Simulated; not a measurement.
**CH6ClFSi2: single points with varied inputs**

Aim: run CH6ClFSi2 under a spread of inputs, and see what each costs and gives.

Computed with an electronic-structure code, Gaussian basis. Level: the settings change from run to run.

## Step 1: The molecule

An earlier PBE0-D4 in a triple-zeta def2 set relaxation fixed the geometry.

SMILES `C[SiH](F)[SiH2]Cl`, 11 atoms, charge 0, spin multiplicity 1.

Atoms are counted from 1 here; the program's logs count them from 0.

Bond lengths: C1–Si2 1.856 Å, C1–H6 1.093 Å, C1–H7 1.092 Å, C1–H8 1.093 Å, Si2–F3 1.610 Å, Si2–Si4 2.348 Å, Si2–H9 1.487 Å, Si4–Cl5 2.071 Å, Si4–H10 1.485 Å, Si4–H11 1.486 Å. Angles: Si2–C1–H6 110.7°, Si2–C1–H7 111.3°, Si2–C1–H8 109.7°, H6–C1–H7 108.5°, H6–C1–H8 108.3°, H7–C1–H8 108.2°, C1–Si2–F3 109.5°, C1–Si2–Si4 111.3°, C1–Si2–H9 110.9°, F3–Si2–Si4 108.5°, F3–Si2–H9 107.3°, Si4–Si2–H9 109.2°, Si2–Si4–Cl5 105.5°, Si2–Si4–H10 113.7°, Si2–Si4–H11 113.0°, Cl5–Si4–H10 107.8°, Cl5–Si4–H11 107.6°, H10–Si4–H11 108.9°.

## Step 2: SPW92/aug-cc-pVDZ

This run has multiplicity 3, restricted open-shell orbitals, atoms shaken by 0.15 Å, high accuracy, the search for lower states set to off.

Contents of in.yaml:

```yaml
crystal:
  periodic: [false, false, false]
  atoms:
    - {symbol: C, position_ang: [-1.356990, -0.863242, 0.865787]}
    - {symbol: Si, position_ang: [0.476655, 0.559603, 0.617565]}
    - {symbol: F, position_ang: [1.519239, -0.339242, 1.589554]}
    - {symbol: Si, position_ang: [1.001104, 0.115776, -1.236495]}
    - {symbol: Cl, position_ang: [-0.702569, 1.008740, -2.552357]}
    - {symbol: H, position_ang: [-1.052250, -0.304683, 2.271483]}
    - {symbol: H, position_ang: [-1.239883, -1.691639, 0.605995]}
    - {symbol: H, position_ang: [-2.114307, -0.080265, 0.562696]}
    - {symbol: H, position_ang: [0.207884, 1.807401, 0.916260]}
    - {symbol: H, position_ang: [2.226582, 1.131493, -1.805144]}
    - {symbol: H, position_ang: [1.219129, -1.197807, -1.928483]}
basis:
  gaussian: {orbitals: aug-cc-pVDZ}
magnetization: {spin_polarized: false, initial_magnetization: 2}
hamiltonian: {xc: {name: SPW92}}
accuracy: high
scf: {lower_state_search: off}
```

The run is started by

```sh
dft run in.yaml --threads 4 --pin off --events-out ev --progress --plain --max-ram 10444MiB
```

Output:

```text
Functional definition: SPW92
  name "SPW92"
  cite "Dirac, Proc. Camb. Phil. Soc. 26, 376 (1930) doi:10.1017/S0305004100016108"
  cite "Slater, Phys. Rev. 81, 385 (1951) doi:10.1103/PhysRev.81.385"
  cite "Perdew & Wang, Phys. Rev. B 45, 13244 (1992) doi:10.1103/PhysRevB.45.13244"
  exchange = slater_x
  correlation = pw_c
these checks for a lower state are left out or cut short: stability, starts, cluster_reference, orbital_swaps, neighbouring_geometries, increment
3662 factors; integrals over basis functions are off by at most 3.9e-9 eV
mean field evaluation 1: about -31969.9105 eV, gradient 8.0e1 eV
mean field evaluation 2: about -31969.8996 eV, gradient 8.0e1 eV
mean field evaluation 4: about -31976.6740 eV, gradient 4.4e1 eV
mean field evaluation 8: about -31986.9974 eV, gradient 2.4e1 eV
mean field evaluation 16: about -31990.9771 eV, gradient 1.0e-1 eV
mean field evaluation 32: about -31990.9772 eV, gradient 2.3e-6 eV
mean field -31990.97720081 eV, -1175.6467278667 hartree, gradient 3.1e-8 eV, S^2 2.000000; 0 other end points of the search recorded, 0 dependent functions left out
reference -31990.97720933 eV, -1175.6467281798 hartree; 34, 32 occupied and 147, 149 virtual orbitals, 3662 factors
Total energy: -31990.97720933 eV, -1175.6467281798 hartree
Checks for a lower state left out: stability, starts, cluster_reference, orbital_swaps, neighbouring_geometries, increment
```

Run time: 7 s. Hardware: 4 threads of Intel Xeon at 2.80GHz, shared host; peak memory 0.76 GiB.

## Step 3: B97M-V/6-31G

Options: atoms shaken by 0.15 Å, the search for lower states set to light.

Contents of in.yaml:

```yaml
crystal:
  periodic: [false, false, false]
  atoms:
    - {symbol: C, position_ang: [-1.042207, -0.745889, 1.031217]}
    - {symbol: Si, position_ang: [0.468594, 0.268186, 0.743559]}
    - {symbol: F, position_ang: [1.528978, -0.456069, 1.642596]}
    - {symbol: Si, position_ang: [0.882875, 0.270822, -1.420574]}
    - {symbol: Cl, position_ang: [-0.569250, 1.230132, -2.388678]}
    - {symbol: H, position_ang: [-1.425838, -0.495388, 2.179242]}
    - {symbol: H, position_ang: [-1.295366, -1.665474, 0.616462]}
    - {symbol: H, position_ang: [-2.033089, -0.262641, 0.492325]}
    - {symbol: H, position_ang: [0.466496, 1.542894, 1.076859]}
    - {symbol: H, position_ang: [2.177764, 1.026906, -1.748259]}
    - {symbol: H, position_ang: [0.899305, -1.298887, -1.810305]}
basis:
  gaussian: {orbitals: 6-31G}
hamiltonian: {xc: {name: B97M-V}}
scf: {lower_state_search: light}
output: {forces: true}
```

Launched as before.

Output:

```text
Functional definition: B97M-V
  name "B97M-V"
  cite "Mardirossian & Head-Gordon, J. Chem. Phys. 142, 074111 (2015) doi:10.1063/1.4907719"
  cite "Becke, J. Chem. Phys. 107, 8554 (1997) doi:10.1063/1.475007"
  cite "Vydrov & Van Voorhis, J. Chem. Phys. 133, 244103 (2010) doi:10.1063/1.3521275"
  # Of w^i u^j: cxij and so on, Table III.
  parameter cx00 = 1.000
  parameter cx01 = 1.308
  parameter cx02 = 1.901
  parameter cx10 = 0.416
  parameter cx11 = 3.070
  parameter css00 = 1.000
  parameter css02 = -1.855
  parameter css10 = -5.668
  parameter css32 = -20.497
  parameter css42 = -20.364
  parameter cos00 = 1.000
  parameter cos01 = 1.573
  parameter cos03 = -6.298
  parameter cos10 = 2.535
  parameter cos32 = -6.427
  parameter b = 6.0
  parameter c = 0.01
  gx(w, u) = cx00 + cx01*u + cx02*u^2 + (cx10 + cx11*u)*w
  gss(w, u) = css00 + css02*u^2 + css10*w + (css32*w^3 + css42*w^4)*u^2
  gos(w, u) = cos00 + cos01*u + cos03*u^3 + cos10*w + cos32*w^3*u^2
  exchange = spin_sum(e_x_unif_s*gx(b97_w, b97_u_x))
  correlation = spin_sum(e_c_pw_mod_same_spin*gss(b97_w, b97_u_same))
      + integral(e_c_pw_mod_opposite_spin*gos(b97_w_opposite, b97_u_opposite)) + vv10(b, c)
814 factors; integrals over basis functions are off by at most 2.1e-4 eV
mean field evaluation 1: about -32112.6744 eV, gradient 4.7e1 eV
mean field evaluation 2: about -32106.4720 eV, gradient 6.9e1 eV
mean field evaluation 4: about -32117.4695 eV, gradient 3.5e0 eV
mean field evaluation 8: about -32117.4834 eV, gradient 1.5e-1 eV
mean field evaluation 16: about -32117.4835 eV, gradient 4.4e-5 eV
mean field -32117.48346337 eV, -1180.2957472666 hartree, gradient 4.4e-5 eV, S^2 0.000000; 0 other end points of the search recorded, 0 dependent functions left out
the calculation of the forces begins
reference -32117.48352043 eV, -1180.2957493636 hartree; 33, 33 occupied and 36, 36 virtual orbitals, 814 factors
Total energy: -32117.48352043 eV, -1180.2957493636 hartree
Atom 0 at    -1.042207    -0.745889     1.031217 Å, force    -5.340348     4.486069     2.039542 eV/Å
Atom 1 at     0.468594     0.268186     0.743559 Å, force    -3.303027    -2.215948    -2.500364 eV/Å
Atom 2 at     1.528978    -0.456069     1.642596 Å, force     4.074554    -2.304326     2.867315 eV/Å
Atom 3 at     0.882875     0.270822    -1.420574 Å, force     4.065010    -3.220774    -0.253653 eV/Å
Atom 4 at    -0.569250     1.230132    -2.388678 Å, force    -3.119470     1.897365    -2.008686 eV/Å
Atom 5 at    -1.425838    -0.495388     2.179242 Å, force     1.155463    -1.591367    -2.682815 eV/Å
Atom 6 at    -1.295366    -1.665474     0.616462 Å, force     0.870029    -2.510620     0.158607 eV/Å
Atom 7 at    -2.033089    -0.262641     0.492325 Å, force     2.270300     0.025301     0.905780 eV/Å
Atom 8 at     0.466496     1.542894     1.076859 Å, force    -0.497857     4.463622     1.592976 eV/Å
Atom 9 at     2.177764     1.026906    -1.748259 Å, force    -0.317486    -0.515407    -0.064069 eV/Å
Atom 10 at     0.899305    -1.298887    -1.810305 Å, force     0.142830     1.486084    -0.054633 eV/Å
Dipole moment:    -0.186084     0.013336     0.090698 e Å
```

Run time: 3 s. Hardware: 4 threads of Intel Xeon at 2.80GHz, shared host.

Largest force 7.267 eV/Å, dipole 1.00 D.

## Step 4: wB97/x2c-TZVPPall

Set apart from the defaults: coordinates scaled by 1.05, the search for lower states set to full.

Contents of in.yaml:

```yaml
crystal:
  periodic: [false, false, false]
  atoms:
    - {symbol: C, position_ang: [-1.277456, -0.647266, 1.091430]}
    - {symbol: Si, position_ang: [0.409248, 0.284181, 0.797754]}
    - {symbol: F, position_ang: [1.639244, -0.489618, 1.660733]}
    - {symbol: Si, position_ang: [1.019123, 0.297931, -1.590919]}
    - {symbol: Cl, position_ang: [-0.644776, 1.257981, -2.609396]}
    - {symbol: H, position_ang: [-1.565795, -0.625127, 2.201608]}
    - {symbol: H, position_ang: [-1.212910, -1.741095, 0.753364]}
    - {symbol: H, position_ang: [-2.112072, -0.135291, 0.492003]}
    - {symbol: H, position_ang: [0.332569, 1.754829, 1.317885]}
    - {symbol: H, position_ang: [2.306933, 1.118314, -1.904427]}
    - {symbol: H, position_ang: [1.174563, -1.134688, -2.188403]}
basis:
  gaussian: {orbitals: x2c-TZVPPall}
hamiltonian: {xc: {name: wB97}}
scf: {lower_state_search: full}
```

Same command.

Output:

```text
Functional definition: wB97
  name "wB97"
  cite "Chai & Head-Gordon, J. Chem. Phys. 128, 084106 (2008) doi:10.1063/1.2834918"
  cite "Becke, J. Chem. Phys. 107, 8554 (1997) doi:10.1063/1.475007"
  parameter omega = 0.4/bohr
  parameter cx1 = 1.13116
  parameter cx2 = -2.74915
  parameter cx3 = 12.0900
  parameter cx4 = -5.71642
  parameter css1 = -2.55352
  parameter css2 = 11.8926
  parameter css3 = -26.9452
  parameter css4 = 17.0927
  parameter cos1 = 3.99051
  parameter cos2 = -17.0066
  parameter cos3 = 1.07292
  parameter cos4 = 8.88211
  # The coefficients of nought are those of the uniform gas.
  exchange = spin_sum(e_x_unif_sr(omega)*poly(b97_u_x, 1, cx1, cx2, cx3, cx4)) + exact_x_lr(omega)
  correlation = spin_sum(e_c_pw_same_spin*poly(b97_u_same, 1, css1, css2, css3, css4))
      + integral(e_c_pw_opposite_spin*poly(b97_u_opposite, 1, cos1, cos2, cos3, cos4))
1591 factors; their error is unknown
475 factors; integrals over basis functions are off by at most 2.8e-5 eV
mean field evaluation 1: about -32205.1583 eV, gradient 4.2e1 eV
mean field evaluation 2: about -32205.9782 eV, gradient 4.4e1 eV
mean field evaluation 4: about -32208.7846 eV, gradient 2.1e0 eV
mean field evaluation 8: about -32208.7962 eV, gradient 6.0e-2 eV
mean field evaluation 16: about -32208.7565 eV, gradient 7.0e-5 eV
mean field -32208.75654851 eV, -1183.6499712785 hartree, gradient 3.0e-5 eV, S^2 0.000000; 0 other end points of the search recorded, 0 dependent functions left out
reference -32208.75653642 eV, -1183.6499708342 hartree; 33, 33 occupied and 239, 239 virtual orbitals, 1591 factors
Total energy: -32208.75653642 eV, -1183.6499708342 hartree
Relativity: scalar
```

Run time: 5.5 s. Hardware: 4 threads of Intel Xeon at 2.80GHz, shared host; peak memory 0.65 GiB.

## Step 5: PBE0-DH/def2-mTZVPP

Set apart from the defaults: atoms shaken by 0.15 Å.

Contents of in.yaml:

```yaml
crystal:
  periodic: [false, false, false]
  atoms:
    - {symbol: C, position_ang: [-1.171079, -0.805779, 0.983239]}
    - {symbol: Si, position_ang: [0.348696, 0.454878, 0.910394]}
    - {symbol: F, position_ang: [1.476360, -0.824545, 1.432336]}
    - {symbol: Si, position_ang: [1.005454, 0.396539, -1.579909]}
    - {symbol: Cl, position_ang: [-0.460057, 0.964315, -2.480680]}
    - {symbol: H, position_ang: [-1.517266, -0.714318, 2.083402]}
    - {symbol: H, position_ang: [-1.182429, -1.664087, 0.746056]}
    - {symbol: H, position_ang: [-1.834487, -0.172064, 0.533103]}
    - {symbol: H, position_ang: [0.375951, 1.597217, 1.136196]}
    - {symbol: H, position_ang: [2.487845, 1.011606, -1.652054]}
    - {symbol: H, position_ang: [0.912747, -1.122521, -2.344081]}
basis:
  gaussian: {orbitals: def2-mTZVPP}
hamiltonian: {xc: {name: PBE0-DH}}
output: {forces: true}
```

Same command.

Output:

```text
Functional definition: PBE0-DH
  name "PBE0-DH"
  cite "Brémond & Adamo, J. Chem. Phys. 135, 024106 (2011) doi:10.1063/1.3604569"
  cite "Perdew, Burke & Ernzerhof, Phys. Rev. Lett. 77, 3865 (1996) doi:10.1103/PhysRevLett.77.3865"
  parameter a = 1/2
  parameter c = 1/8
  exchange = (1 - a)*pbe_x + a*exact_x
  correlation = (1 - c)*pbe_c + c*(mp2_os + mp2_ss)
1411 factors; integrals over basis functions are off by at most 1.5e-3 eV
mean field evaluation 1: about -32104.1056 eV, gradient 4.8e1 eV
mean field evaluation 2: about -32104.2523 eV, gradient 4.8e1 eV
mean field evaluation 4: about -32108.8422 eV, gradient 6.7e0 eV
mean field evaluation 8: about -32108.9201 eV, gradient 3.1e-1 eV
mean field evaluation 16: about -32108.9203 eV, gradient 1.1e-4 eV
mean field -32108.92032926 eV, -1179.9810578923 hartree, gradient 2.1e-6 eV, S^2 0.000000; 0 other end points of the search recorded, 0 dependent functions left out
17 core orbitals not correlated: weight in the atoms' cores, before any rotation towards them, 1.000 or more for the frozen orbitals, at most 0.000 for the correlated occupied ones
reference -32108.92035227 eV, -1179.9810587379 hartree; 16, 16 occupied and 121, 121 virtual orbitals, 1411 factors
second order -24.83404887 eV of doubles, -0.00000000 eV of singles
the calculation of the forces begins
Total energy: -32112.02460838 eV, -1180.0951380457 hartree
Atom 0 at    -1.171079    -0.805779     0.983239 Å, force     1.206168    13.901096     7.503100 eV/Å
Atom 1 at     0.348696     0.454878     0.910394 Å, force     1.563034   -17.802137    -5.469919 eV/Å
Atom 2 at     1.476360    -0.824545     1.432336 Å, force    -1.044810     3.061960    -0.043790 eV/Å
Atom 3 at     1.005454     0.396539    -1.579909 Å, force     6.791395    -4.994892     4.682766 eV/Å
Atom 4 at    -0.460057     0.964315    -2.480680 Å, force    -6.658840     3.950724    -4.431607 eV/Å
Atom 5 at    -1.517266    -0.714318     2.083402 Å, force     0.511213    -0.483021    -1.530268 eV/Å
Atom 6 at    -1.182429    -1.664087     0.746056 Å, force     0.737434   -11.632603    -3.829279 eV/Å
Atom 7 at    -1.834487    -0.172064     0.533103 Å, force    -2.565906     0.927505    -1.724942 eV/Å
Atom 8 at     0.375951     1.597217     1.136196 Å, force     0.126464    11.650042     3.682510 eV/Å
Atom 9 at     2.487845     1.011606    -1.652054 Å, force    -1.706629    -0.398782    -0.491649 eV/Å
Atom 10 at     0.912747    -1.122521    -2.344081 Å, force     1.040476     1.820108     1.653077 eV/Å
Dipole moment:    -0.381785     0.522695     0.196109 e Å
```

Wall time 6 s (4 threads of Intel Xeon at 2.80GHz, shared host); peak memory 0.56 GiB.

Largest force 18.689 eV/Å, dipole 3.25 D.

## Step 6: B3LYP5/STO-3G

This run has relativity set to none.

Contents of in.yaml:

```yaml
crystal:
  periodic: [false, false, false]
  atoms:
    - {symbol: C, position_ang: [-1.216625, -0.616444, 1.039457]}
    - {symbol: Si, position_ang: [0.389760, 0.270649, 0.759765]}
    - {symbol: F, position_ang: [1.561185, -0.466303, 1.581651]}
    - {symbol: Si, position_ang: [0.970593, 0.283743, -1.515161]}
    - {symbol: Cl, position_ang: [-0.614072, 1.198077, -2.485140]}
    - {symbol: H, position_ang: [-1.491233, -0.595359, 2.096769]}
    - {symbol: H, position_ang: [-1.155153, -1.658186, 0.717489]}
    - {symbol: H, position_ang: [-2.011497, -0.128848, 0.468575]}
    - {symbol: H, position_ang: [0.316733, 1.671265, 1.255128]}
    - {symbol: H, position_ang: [2.197079, 1.065061, -1.813740]}
    - {symbol: H, position_ang: [1.118631, -1.080656, -2.084193]}
basis:
  gaussian: {orbitals: STO-3G}
hamiltonian: {xc: {name: B3LYP5}, pseudopotentials: {relativity: none}}
```

Same command.

Output:

```text
Functional definition: B3LYP5
  name "B3LYP5"
  cite "Stephens, Devlin, Chabalowski & Frisch, J. Phys. Chem. 98, 11623 (1994) doi:10.1021/j100096a001"
  cite "Becke, Phys. Rev. A 38, 3098 (1988) doi:10.1103/PhysRevA.38.3098"
  cite "Lee, Yang & Parr, Phys. Rev. B 37, 785 (1988) doi:10.1103/PhysRevB.37.785"
  cite "Vosko, Wilk & Nusair, Can. J. Phys. 58, 1200 (1980) doi:10.1139/p80-159"
  parameter a0 = 0.2
  parameter ax = 0.72
  parameter ac = 0.81
  exchange = (1 - a0 - ax)*slater_x + ax*b88_x + a0*exact_x
  correlation = (1 - ac)*vwn5_c + ac*lyp_c
511 factors; integrals over basis functions are off by at most 3.6e-5 eV
mean field evaluation 1: about -31750.9224 eV, gradient 2.7e1 eV
mean field evaluation 2: about -31750.7034 eV, gradient 3.1e1 eV
mean field evaluation 4: about -31753.8679 eV, gradient 9.1e-1 eV
mean field evaluation 8: about -31753.8367 eV, gradient 5.5e-3 eV
mean field -31753.83668073 eV, -1166.9319744931 hartree, gradient 2.5e-5 eV, S^2 0.000000; 0 other end points of the search recorded, 0 dependent functions left out
reference -31753.83688103 eV, -1166.9319818542 hartree; 33, 33 occupied and 10, 10 virtual orbitals, 511 factors
Total energy: -31753.83688103 eV, -1166.9319818542 hartree
```

Run time: 0.5 s. Hardware: 4 threads of Intel Xeon at 2.80GHz, shared host.

## Step 7: wB97X/def2-TZVP

in.yaml, as its differences from that of step 6:

```diff
@@ -15,3 +15,4 @@
 basis:
-  gaussian: {orbitals: STO-3G}
-hamiltonian: {xc: {name: B3LYP5}, pseudopotentials: {relativity: none}}
+  gaussian: {orbitals: def2-TZVP}
+hamiltonian: {xc: {name: wB97X}}
+output: {forces: true}
```

Same command.

Output:

```text
Functional definition: wB97X
  name "wB97X"
  cite "Chai & Head-Gordon, J. Chem. Phys. 128, 084106 (2008) doi:10.1063/1.2834918"
  cite "Becke, J. Chem. Phys. 107, 8554 (1997) doi:10.1063/1.475007"
  parameter omega = 0.3/bohr
  parameter cx = 0.157706
  parameter cx1 = 0.726479
  parameter cx2 = 1.04760
  parameter cx3 = -5.70635
  parameter cx4 = 13.2794
  parameter css1 = -4.33879
  parameter css2 = 18.2308
  parameter css3 = -31.7430
  parameter css4 = 17.2901
  parameter cos1 = 2.37031
  parameter cos2 = -11.3995
  parameter cos3 = 6.58405
  parameter cos4 = -3.78132
  # The coefficients of nought are those of the uniform gas.
  exchange = spin_sum(e_x_unif_sr(omega)*poly(b97_u_x, 1 - cx, cx1, cx2, cx3, cx4)) + cx*exact_x_sr(omega)
      + exact_x_lr(omega)
  correlation = spin_sum(e_c_pw_same_spin*poly(b97_u_same, 1, css1, css2, css3, css4))
      + integral(e_c_pw_opposite_spin*poly(b97_u_opposite, 1, cos1, cos2, cos3, cos4))
1367 factors; their error is unknown
336 factors; integrals over basis functions are off by at most 2.4e-5 eV
mean field evaluation 1: about -32130.5348 eV, gradient 4.5e1 eV
mean field evaluation 2: about -32131.6068 eV, gradient 4.3e1 eV
mean field evaluation 4: about -32134.4017 eV, gradient 1.9e0 eV
mean field evaluation 8: about -32134.4112 eV, gradient 5.5e-2 eV
mean field evaluation 16: about -32134.4716 eV, gradient 7.6e-5 eV
mean field -32134.47163021 eV, -1180.9200508830 hartree, gradient 7.6e-5 eV, S^2 0.000000; 0 other end points of the search recorded, 0 dependent functions left out
the calculation of the forces begins
reference -32134.47159247 eV, -1180.9200494962 hartree; 33, 33 occupied and 176, 176 virtual orbitals, 1367 factors
Total energy: -32134.47159247 eV, -1180.9200494962 hartree
Atom 0 at    -1.216625    -0.616444     1.039457 Å, force     0.020329     0.005830     0.014105 eV/Å
Atom 1 at     0.389760     0.270649     0.759765 Å, force    -0.084006     0.117033    -0.067397 eV/Å
Atom 2 at     1.561185    -0.466303     1.581651 Å, force     0.073684    -0.049383     0.048230 eV/Å
Atom 3 at     0.970593     0.283743    -1.515161 Å, force     0.059299    -0.027103    -0.026879 eV/Å
Atom 4 at    -0.614072     1.198077    -2.485140 Å, force     0.022830    -0.012390     0.012936 eV/Å
Atom 5 at    -1.491233    -0.595359     2.096769 Å, force    -0.000355    -0.008251    -0.042675 eV/Å
Atom 6 at    -1.155153    -1.658186     0.717489 Å, force    -0.009929     0.024388     0.012953 eV/Å
Atom 7 at    -2.011497    -0.128848     0.468575 Å, force     0.008657    -0.014167     0.015425 eV/Å
Atom 8 at     0.316733     1.671265     1.255128 Å, force     0.001960    -0.072955    -0.025736 eV/Å
Atom 9 at     2.197079     1.065061    -1.813740 Å, force    -0.078503    -0.045222     0.022280 eV/Å
Atom 10 at     1.118631    -1.080656    -2.084193 Å, force    -0.013964     0.082220     0.036759 eV/Å
Dipole moment:    -0.124962    -0.099855     0.093483 e Å
```

Run time: 7 s. Hardware: 4 threads of Intel Xeon at 2.80GHz, shared host; peak memory 0.75 GiB.

Largest force 0.159 eV/Å, dipole 0.89 D.

(Continued in part 2 of 2.)
